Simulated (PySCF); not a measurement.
# ethylcyclopentane (C₇H₁₄): geometry, NMR shifts and spin-spin couplings

Wanted: the NMR shifts and spin-spin couplings of ethylcyclopentane (C₇H₁₄) (`CCC1CCCC1`), by calculation.

The runs use PySCF 2.14.0, with density-fitted response routines of our own; the level of theory stands in each step. All values are computed, except where a source is named. Atoms are numbered from 0 throughout.

### 1 The starting structure

21 atoms, charge 0, multiplicity 1; geometry from: MMFF94s.

Bonds of the start (Å): C0–C1 1.52, C1–C2 1.53, C2–C3 1.53, C3–C4 1.53, C4–C5 1.53, C5–C6 1.52, C6–C2 1.53, C0–H7 1.09, C0–H8 1.09, C0–H9 1.09, C1–H10 1.10, C1–H11 1.10, C2–H12 1.10, C3–H13 1.10, C3–H14 1.09, C4–H15 1.10, C4–H16 1.10, C5–H17 1.09, C5–H18 1.10, C6–H19 1.09, C6–H20 1.10.

### 2 Optimising the geometry at PBE0-D3(BJ)/def2-SVP

The job: settings as JSON, then the geometry in Å.

```
{"job": {"xc": "PBE0", "basis": "def2-SVP", "d3": "d3bj", "grid": 1, "kind": "geom"}, "charge": 0, "multiplicity": 1}
C      2.697356    -0.027662     0.025728
C      1.463242    -0.810092    -0.397806
C      0.184265    -0.297271     0.263651
C     -0.205496     1.125242    -0.135959
C     -1.695864     1.224627     0.182895
C     -2.211268    -0.210861     0.280882
C     -1.049712    -1.097468    -0.147854
H      3.593530    -0.464680    -0.426157
H      2.637073     1.016825    -0.294736
H      2.821490    -0.048988     1.113070
H      1.606927    -1.864706    -0.133290
H      1.370883    -0.768270    -1.489833
H      0.293567    -0.347128     1.355718
H     -0.048442     1.284424    -1.209914
H      0.372966     1.883187     0.401418
H     -1.856250     1.746756     1.132855
H     -2.223022     1.789163    -0.593333
H     -3.097416    -0.373341    -0.340399
H     -2.490515    -0.431896     1.317859
H     -1.087578    -2.081437     0.329579
H     -1.075736    -1.246423    -1.234374
```

**Question.** This job is followed by: GIAO PBE0/pcSseg-1 NMR shielding, non-relativistic, gas phase; B3LYP/pcJ-1 indirect spin-spin coupling, non-relativistic, gas phase. What will the session give for the following? point group; rotational constants (main isotopes); 13C shifts against TMS (PBE0/pcSseg-1, means over atoms taken as alike); 1H shifts against TMS (PBE0/pcSseg-1, means over atoms taken as alike); largest coupling of the table (B3LYP/pcJ-1).

As calculated:

```
                                                               quantity                                                  value
                                                            point group                                                     C1
                                   rotational constants (main isotopes)                                   5.44, 1.66, 1.38 GHz
13C shifts against TMS (PBE0/pcSseg-1, means over atoms taken as alike)                       45.3, 35.6, 30.9, 25.6, 15.5 ppm
 1H shifts against TMS (PBE0/pcSseg-1, means over atoms taken as alike)           1.67, 1.63, 1.55, 1.24, 1.21, 0.98, 0.80 ppm
                               measured, and computed on the same scale  C2 δ 42.3, 45.3; C3 δ 32.6, 35.6; C4 δ 25.4, 25.6 ppm
                            largest coupling of the table (B3LYP/pcJ-1)                               1J(C,H) C3–H14, 137.0 Hz
```

**Reading.** The optimisation took 3 steps and gained 0.055 eV; among the close pairs (by a distance rule), C4–C5 changed most, from 1.528 to 1.547 Å. 3 measured 13C shifts can be compared: mean absolute error 2.1 ppm, mean signed error +2.1 ppm. Vibration, temperature and solvent are missing from the calculation, and it holds one conformer, so part of the miss against the measured shifts is not the functional's. In the run at B3LYP/pcJ-1, the largest coupling of the table is C3–H14 (mean over like pairs), 137.0 Hz, of which the Fermi-contact term gives 135.2 Hz. Couplings across rotatable bonds belong to this one conformer; where others are populated, the observed values are averages.

**Sources of the measured values.**

From Pretsch, Buehlmann, Badertscher, Structure Determination of Organic Compounds, 4th ed. (2009), for a solution: 13C shift of C2 against TMS 42.3 ppm; 13C shift of C3, C6 against TMS 32.6 ppm; 13C shift of C4, C5 against TMS 25.4 ppm.

Wall times with 21 atoms in the input: PBE0/pcSseg-1 NMR shielding, 20 s; PBE0-D3(BJ)/def2-SVP geometry optimisation, 34 s; B3LYP/pcJ-1 indirect spin-spin coupling, 62 s. They ran on one thread (processor not recorded). Each time covers all that its run computed.
